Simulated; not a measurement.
# InGaP2: a line through a two-coordinate scan, part 2 of 2

Aim: follow the energy of InGaP2 (R3m, No. 160; 4 atoms in the cell) along one coordinate, lattice constant a (and b), with the other held at lattice constant c = 19.687 Å.

DFT PBEsol, scalar-relativistic, plane waves, PAW.

## 7. Grid point (4.093 Å, 19.687 Å)

input.yaml

```yaml
crystal:
  lattice:
    - [2.0463, 1.1814318557, 6.5624482721]
    - [-2.0463, 1.1814318557, 6.5624482721]
    - [0.0, -2.3628637118, 6.562448272]
  atoms:
    - { symbol: In, position: [0.5007151805, 0.5007151805, 0.5007151805] }
    - { symbol: Ga, position: [6.29082e-05, 6.29082e-05, 6.29082e-05] }
    - { symbol: P, position: [0.1193607922, 0.1193607922, 0.1193607922] }
    - { symbol: P, position: [0.6298601191, 0.6298601191, 0.6298601191] }
basis:
  ecutwfc: 420
kpoints:
  mp_grid: { grid: [9, 9, 9] }
hamiltonian:
  xc: pbesol
  pseudopotentials: { kind: paw, paw: { folder: soft_1 } }
scf:
  occupations: { method: gaussian, width: 0.05 }
output:
  forces: true
  stress: true
  eigenvalues: true
  write_density: true
  write_potential: true
  elf: true
  volumetric_format: npy
```

Run with:

```bash
$ dft run input.yaml --threads 1 --pin off --max-ram 2048MiB --backend cpu --events-out ev --progress --plain --runs-dir out
```

Output:

```text
Warning: <dir> the record states the generating functional pbe (its physics header spells it `PBE`), which answers neither for hamiltonian.xc's functional nor for the pbesol family's — results may be inconsistent (PPs are generated against a specific XC)
Warning: <dir> the record states the generating functional pbe (its physics header spells it `PBE`), which answers neither for hamiltonian.xc's functional nor for the pbesol family's — results may be inconsistent (PPs are generated against a specific XC)
Warning: <dir> the record states the generating functional pbe (its physics header spells it `PBE`), which answers neither for hamiltonian.xc's functional nor for the pbesol family's — results may be inconsistent (PPs are generated against a specific XC)
Warning: RAYON_NUM_THREADS=1 ignored (pool sized by the plan → 1); use --threads N
basis.fft_grid_basis auto: the FFT boxes are laid along the combinations [[1, -1, 0], [0, 1, 0], [0, -1, 1]] of the cell's own vectors, 4.093, 6.975 and 4.093 Å long. The dense box has 30×48×30 points. Along the cell's own vectors, as sized, it would have 48×48×48, 2.56 times as many. Of the 6 symmetry operations that the crystal satisfies within crystal.symmetry.tolerance (time reversal apart; of a slab, those that keep its plane) the dense box along the cell's own vectors carries 6, and the one as laid loses 4 of those. basis.fft_grid_basis: typed keeps the cell's own vectors: state it where this run's energies or levels are differenced outside the engine with another run's, or held beside a run that keeps those vectors. Those combinations have planes normal to reciprocal vector 3, as the cell's own vectors have. Each planar average written beside output.write_density, output.write_potential has a row for each plane of the box: 30. The volumetric files lie along those combinations, not along the cell's own vectors: a cube or XSF file states them, and fields.json those of NumPy files.
Engine: dft, x86_64-unknown-linux-gnu
Pseudopotentials: kind: paw
Pseudopotential: In, paw, valence charge 13, recommended cutoff 420 eV (normal), <dir>
Pseudopotential: Ga, paw, valence charge 13, recommended cutoff 420 eV (normal), <dir>
Pseudopotential: P, paw, valence charge 5, recommended cutoff 420 eV (normal), <dir>
Functional definition: PBEsol
  exchange = pbesol_x
  correlation = pbesol_c
Crystal: 4 atoms, lattice volume = 95.191 Å³
Basis set: ecut = 420 eV, 1857 PW (Γ), FFT grids on a1−a2, a2, −a2+a3, exchange–correlation on 60×96×60 points (8 copies of the dense FFT grid, shifted against one another)
Bands: 22, of which v1, the nominal top of the filled ones, is band 18 counted from 1 (17 counted from 0)
Symmetry: 6 space group operations
Space group: R3m (ITA 160), of the structure as read, at distance tolerance 4.6e-5 Å
k-points: 85 of 729 (time reversal used)
Non-local potential: In, projectors of the file, l = 0: 2, l = 1: 2, l = 2: 2, l = 3: 1
Non-local potential: Ga, projectors of the file, l = 0: 2, l = 1: 2, l = 2: 3, l = 3: 1
Non-local potential: P, projectors of the file, l = 0: 2, l = 1: 2, l = 2: 1
PAW form: soft (Blöchl's): semilocal exchange-correlation on the pseudo side does not see the compensation charge
PAW frozen core: In, regenerated for the run's functional, and the local potential with it (the file was generated under x = pbe(κ = 0.804, μ = 0.2195149727645171), c = pbe(β = 0.06672455060314922))
PAW frozen core: Ga, regenerated for the run's functional, and the local potential with it (the file was generated under x = pbe(κ = 0.804, μ = 0.2195149727645171), c = pbe(β = 0.06672455060314922))
PAW frozen core: P, regenerated for the run's functional, and the local potential with it (the file was generated under x = pbe(κ = 0.804, μ = 0.2195149727645171), c = pbe(β = 0.06672455060314922))
PAW one-centre angular grid: In, 590 points (default); XC on 64 Gauss nodes
PAW one-centre angular grid: Ga, 590 points (default); XC on 64 Gauss nodes
PAW one-centre angular grid: P, 110 points (default); XC on 64 Gauss nodes
Initial density: superposition of atomic densities (chi_scale 0.1, normalization cell, long waves kept (reshape's long-wave potential 0.02 eV rms))
Initial wavefunctions: pseudopotential atomic-orbital guess
Functional: x = pbesol(κ = 0.804, μ = 0.12345679012345678), c = pbesol(β = 0.046)
SCF iter   1: F=—  HF=-10750.142660 eV  |F-HF|=—  |Δ(HF+E_count)|=         —  Δρ=3.65e-2  dr2=1.33e0  ethr=3.10e-3  ⟨swp⟩=6.9  Hψ=10143  notcnv=0
preconditioner: auto → Resta (q_TF=auto, 2.320 Å⁻¹)  ε∞=4.0  [insulator: Δε(μ)=0.800 eV  Ē_g=13.124 eV  σ=0.050 eV  W_gap=1.00  n_scr=22 (ndim 8)  ℏωp=22.8 eV  f_vac=0.000  D(μ)=0.00/eV (n_scr^D=0)  ε∞_Penn≈4.0]
SCF iter   2: F=—  HF=-10749.845702 eV  |F-HF|=—  |Δ(HF+E_count)|=   2.97e-1  Δρ=2.05e-2  dr2=3.22e-1  ethr=3.10e-3  ⟨swp⟩=2.5  Hψ=3098  notcnv=0
SCF iter   3: F=—  HF=-10749.794714 eV  |F-HF|=—  |Δ(HF+E_count)|=   5.10e-2  Δρ=4.27e-3  dr2=1.95e-2  ethr=8.95e-4  ⟨swp⟩=2.1  Hψ=3746  notcnv=0
SCF iter   4: F=—  HF=-10749.787489 eV  |F-HF|=—  |Δ(HF+E_count)|=   7.23e-3  Δρ=2.02e-3  dr2=4.85e-3  ethr=5.42e-5  ⟨swp⟩=2.1  Hψ=3747  notcnv=0
SCF iter   5: F=—  HF=-10749.786473 eV  |F-HF|=—  |Δ(HF+E_count)|=   1.02e-3  Δρ=7.27e-4  dr2=6.92e-4  ethr=1.35e-5  ⟨swp⟩=2.0  Hψ=3571  notcnv=0
SCF iter   6: F=—  HF=-10749.787053 eV  |F-HF|=—  |Δ(HF+E_count)|=   5.80e-4  Δρ=2.10e-4  dr2=4.54e-5  ethr=1.92e-6  ⟨swp⟩=2.1  Hψ=2620  notcnv=0
SCF iter   7: F=—  HF=-10749.787083 eV  |F-HF|=—  |Δ(HF+E_count)|=   2.95e-5  Δρ=3.56e-5  dr2=9.89e-7  ethr=1.26e-7  ⟨swp⟩=2.0  Hψ=2884  notcnv=0
SCF iter   8: F=—  HF=-10749.787085 eV  |F-HF|=—  |Δ(HF+E_count)|=   2.57e-6  Δρ=9.81e-6  dr2=1.08e-7  ethr=2.78e-10  ⟨swp⟩=14.1  Hψ=17234  notcnv=0
SCF iter   9: F=-10749.787085 eV  HF=-10749.787085 eV  |F-HF|=4.79e-9  |Δ(HF+E_count)|=   1.17e-7  Δρ=3.76e-6  dr2=2.04e-8  ethr=2.78e-10  ⟨swp⟩=10.8  Hψ=13533  notcnv=0
SCF 1 converged in 9 iterations: F = -10749.787085 eV  dr2 = 2.04e-8
SCF converged after 9 iterations
Free energy (F): -10749.787085 eV
Harris-Foulkes:  -10749.787085 eV  (|F-HF|=4.79e-9)
Internal energy: -10749.787085 eV  (E = F + TS)
E sigma→0 (E₀):  -10749.787085 eV
Fermi energy:    6.666683 eV
--- Per-component energies (eV) ---
  E_band       = -130.984944
  E_kinetic    = 465.213562
  E_local      = -3084.572667  (includes V_loc(G=0)·N_el)
  E_nonlocal   = 301.342415
  E_hartree    = 1576.803888
  E_xc         = -346.978858
  E_vxc        = -265.472110  (∫ρ·V_xc dr)
  E_paw        = -7177.368498  (= ΣΔE_a)
  E_vpaw       = -701.104958  (= ΣTr[D̂ρ^β])
  E_aug_tail   = -0.000058  (compensation charges beyond the density's cutoff)
  E_ewald      = -2485.417944
  E_core_change = 1.191075  (= ΣΔE_core)
  E_smearing   = -0.000000  (= −TS)
  E_closure    = -0.000000  (closes the sum)
  Σ components = -10749.787085   (vs F -10749.787085, Δ=0.00e0)
--- Forces (eV/Å), atoms counted from 1 ---
  atom   1  In     0.00000000     0.00000000    -0.26353198
  atom   2  Ga     0.00000000     0.00000000    -0.11472156
  atom   3  P      0.00000000    -0.00000000     0.25349501
  atom   4  P      0.00000000    -0.00000000     0.12475998
  max |Σ_I F_I| component: 1.45e-6 eV/Å
--- Stress (GPa, compression-positive) ---
       -4.007477       0.000000       0.000000
        0.000000      -4.007477      -0.000000
        0.000000      -0.000000      -0.981843
  P = ⅓ Tr σ = -2.9989 GPa (-29.989 kbar)
--- Band table (eV; the first three rows and the last of 85) ---
  k-point 0: bands = ["-8.2397", "-8.1749", "-8.1749", "-8.1203", "-8.1203", "-7.7055", "-7.6277", "-7.6277", "-7.4982", "-7.4982", "-5.3072", "-3.4173", "0.3270", "5.2270", "5.2270", "6.2564", "6.4515", "6.4515", "6.8779", "7.8825", "10.1242", "10.1242"]
  k-point 1: bands = ["-8.2382", "-8.1788", "-8.1721", "-8.1215", "-8.1200", "-7.7047", "-7.6342", "-7.6204", "-7.5024", "-7.4973", "-5.1797", "-3.3386", "0.4010", "4.3441", "5.0862", "5.2933", "6.1324", "6.1910", "7.8384", "8.6012", "10.0025", "10.5033"]
  k-point 2: bands = ["-8.2351", "-8.1881", "-8.1654", "-8.1245", "-8.1188", "-7.7153", "-7.6373", "-7.6033", "-7.5122", "-7.4933", "-4.8125", "-3.1358", "0.5460", "3.1811", "3.8504", "4.7816", "5.5495", "5.6603", "8.5183", "9.2748", "9.9417", "10.9900"]
  k-point 84: bands = ["-8.2367", "-8.1783", "-8.1715", "-8.1212", "-8.1195", "-7.7110", "-7.6325", "-7.6214", "-7.5028", "-7.4976", "-4.6374", "-4.3025", "2.4376", "2.9332", "4.6887", "5.1933", "5.5135", "5.9849", "8.1451", "9.2145", "10.0429", "10.8467"]
```

Wall time 9.5 s (1 thread of AMD EPYC 9R45 (Zen 5), shared host); peak memory 0.48 GiB.

Axes a, b and c in the maps are those of this run's conventional cell (a, b, c = 4.093, 4.093, 19.687 Å).

Density in a lattice plane of the grid's cell (edges 4.09 and 19.69 Å, at 0.333 of the third edge), which holds In and Ga and P.

Ten even steps from '0' (0.02 e/Å³) to '9' (13.93 e/Å³):
```
000000
000000
000151
000010
000000
000000
000000
000000
000000
000000
000000
000000
000090
000000
000000
000000
000000
000000
000000
000000
```
Columns run along the first of these edges and rows up along the second, over one cell in 6 and 20 even steps from the bottom left corner. Atoms in the plane (fractional): In at (0.67, 0.83), Ga at (0.67, 0.33), P at (0.67, 0.45), P at (0.67, 0.96).

ELF in the same plane.

Values, 12 rows by 6 columns:
```
0.27 0.05 0.28 0.76 0.88 0.76
0.31 0.47 0.32 0.18 0.00 0.18
0.34 0.46 0.35 0.15 0.12 0.14
0.49 0.57 0.47 0.11 0.02 0.12
0.28 0.46 0.27 0.04 0.01 0.04
0.32 0.22 0.32 0.74 0.71 0.73
0.34 0.06 0.35 0.79 0.85 0.78
0.48 0.54 0.48 0.20 0.11 0.19
0.27 0.40 0.28 0.12 0.10 0.12
0.33 0.32 0.31 0.12 0.03 0.13
0.35 0.56 0.34 0.04 0.01 0.05
0.48 0.23 0.49 0.83 0.73 0.82
```
Columns run along the first of these edges and rows up along the second, over one cell in 6 and 12 even steps from the bottom left corner. Atoms in the plane (fractional): In at (0.67, 0.83), Ga at (0.67, 0.33), P at (0.67, 0.45), P at (0.67, 0.96).

Both are smooth fields of the valence electrons: close to the nuclei they are not physical.

Outside the cores ELF peaks at 0.91 on the P–Ga line, 0.9 Å from P; 0.90 on the P–In line, 0.9 Å from P; 0.90 in the shell around P, 0.8 Å from P.

Energy on the map's scale: 14 meV/atom.

## 8. Point (4.186 Å, 19.687 Å)

Edit input.yaml of step 7 so:

```diff
@@ -2,5 +2,5 @@
   lattice:
-    - [2.0463, 1.1814318557, 6.5624482721]
-    - [-2.0463, 1.1814318557, 6.5624482721]
-    - [0.0, -2.3628637118, 6.562448272]
+    - [2.09295, 1.2083652458, 6.5624482721]
+    - [-2.09295, 1.2083652458, 6.5624482721]
+    - [0.0, -2.4167304919, 6.562448272]
   atoms:
```

Run with:

```bash
$ dft run input.yaml --threads 1 --pin off --max-ram 2048MiB --backend cpu --events-out ev --progress --plain --runs-dir out
```

Output, shortened:

```text
[...]
SCF converged after 9 iterations
Free energy (F): -10749.634240 eV
[...]
E sigma→0 (E₀):  -10749.634240 eV
Entropy (-TS):   -0.000000 eV (-0.000 meV/atom)
Fermi energy:    6.026110 eV
[...]
--- Forces (eV/Å), atoms counted from 1 ---
  atom   1  In    -0.00000000     0.00000000    -0.45397548
  atom   2  Ga    -0.00000000     0.00000000    -0.19292935
  atom   3  P     -0.00000000    -0.00000000     0.43424720
  atom   4  P     -0.00000000    -0.00000000     0.21265752
[...]
--- Stress (GPa, compression-positive) ---
       -6.986220       0.000000       0.000000
        0.000000      -6.986220      -0.000000
        0.000000      -0.000000      -1.702330
  P = ⅓ Tr σ = -5.2249 GPa (-52.249 kbar)
--- Band table (eV; the first three rows and the last of 85) ---
  k-point 0: bands = ["-8.7173", "-8.6530", "-8.6530", "-8.6079", "-8.6079", "-8.1708", "-8.0871", "-8.0871", "-7.9808", "-7.9808", "-5.5448", "-3.6975", "-0.0134", "4.6981", "4.6981", "5.6496", "5.8965", "5.8965", "6.1492", "7.1097", "9.5195", "9.5195"]
[...]
```

Run time: 8.3 s. Hardware: 1 thread of AMD EPYC 9R45 (Zen 5), shared host; peak memory 0.49 GiB.

On the map this point reads 52 meV/atom.

## 9. The run at (4.279 Å, 19.687 Å)

Edit input.yaml of step 8 so:

```diff
@@ -2,5 +2,5 @@
   lattice:
-    - [2.09295, 1.2083652458, 6.5624482721]
-    - [-2.09295, 1.2083652458, 6.5624482721]
-    - [0.0, -2.4167304919, 6.562448272]
+    - [2.1396, 1.2352986358, 6.5624482721]
+    - [-2.1396, 1.2352986358, 6.5624482721]
+    - [0.0, -2.470597272, 6.562448272]
   atoms:
@@ -23,5 +23 @@
   eigenvalues: true
-  write_density: true
-  write_potential: true
-  elf: true
-  volumetric_format: npy
```

Run with:

```bash
$ dft run input.yaml --threads 1 --pin off --max-ram 2048MiB --backend cpu --events-out ev --progress --plain --runs-dir out
```

Output, shortened:

```text
[...]
SCF converged after 9 iterations
Free energy (F): -10749.406410 eV
[...]
E sigma→0 (E₀):  -10749.406405 eV
Entropy (-TS):   -0.000010 eV (-0.003 meV/atom)
Fermi energy:    5.469782 eV
[...]
--- Forces (eV/Å), atoms counted from 1 ---
  atom   1  In     0.00000000     0.00000000    -0.58552079
  atom   2  Ga     0.00000000     0.00000000    -0.24391473
  atom   3  P      0.00000000    -0.00000000     0.55797060
  atom   4  P      0.00000000    -0.00000000     0.27146155
[...]
--- Stress (GPa, compression-positive) ---
       -9.150264       0.000000       0.000000
        0.000000      -9.150264      -0.000000
        0.000000      -0.000000      -2.229953
  P = ⅓ Tr σ = -6.8435 GPa (-68.435 kbar)
--- Band table (eV; the first three rows and the last of 85) ---
  k-point 0: bands = ["-9.1707", "-9.1073", "-9.1073", "-9.0693", "-9.0693", "-8.6178", "-8.5290", "-8.5290", "-8.4420", "-8.4420", "-5.7723", "-3.9711", "-0.3400", "4.2108", "4.2108", "4.9983", "5.3878", "5.3878", "5.5417", "6.3882", "8.9540", "8.9540"]
[...]
```

Wall time 6.8 s (1 thread of AMD EPYC 9R45 (Zen 5), shared host); peak memory 0.51 GiB.

That is 109 meV/atom from the zero.

## 10. The line in numbers

This closing draws on all 2 parts.

| lattice constant a (and b) (Å) | step | energy (meV/atom) | slope (meV/atom per Å) | pressure (GPa) | band gap on the k-mesh (eV) | largest force on an atom (eV/Å) |
| --- | --- | --- | --- | --- | --- | --- |
| 3.719 | 3 | 172 | −1376 | 15.6 | 0.79 | 1.43 |
| 3.813 | 4 | 71 | −818 | 9.0 | 1.03 | 0.82 |
| 3.906 | 5 | 16 | −365 | 3.9 | 0.90 | 0.35 |
| 3.999 | – | 0 | 0 | 0.0 | 0.66 | 0.00 |
| 4.093 | 7 | 14 | 291 | −3.0 | 0.43 | 0.26 |
| 4.186 | 8 | 52 | 519 | −5.2 | 0.25 | 0.45 |
| 4.279 | 9 | 109 | 694 | −6.8 | 0.15 | 0.59 |

Energies count from the relaxed crystal. Rows without a step come from runs not printed here or follow by symmetry. Slopes come from the forces (and the stress, where the cell changes), not from differences of energies.

| run | outcome |
| --- | --- |
| step 6, run with lower_state_search standard, ecutwfc left out (against step 5) | 0.0 meV/atom |

In words: Along the line the energy is lowest at 3.999 Å, 0 meV/atom from the zero. A fit to energies and slopes at the lowest point and its two neighbours puts the minimum at 3.9993 Å, with a curvature of about 3500 meV/atom per Å². The well is lopsided: two grid steps out, the energy rises by 71 meV/atom towards smaller values and 52 meV/atom towards larger ones. The highest point computed, at 3.719 Å, lies 172 meV/atom above the lowest. This is one cut through a surface in two coordinates; it holds the lowest point sampled, which need not be a minimum. 

These are semilocal Kohn-Sham gaps, which aren't the measured quantity. Such gaps usually fall short of the measured ones.
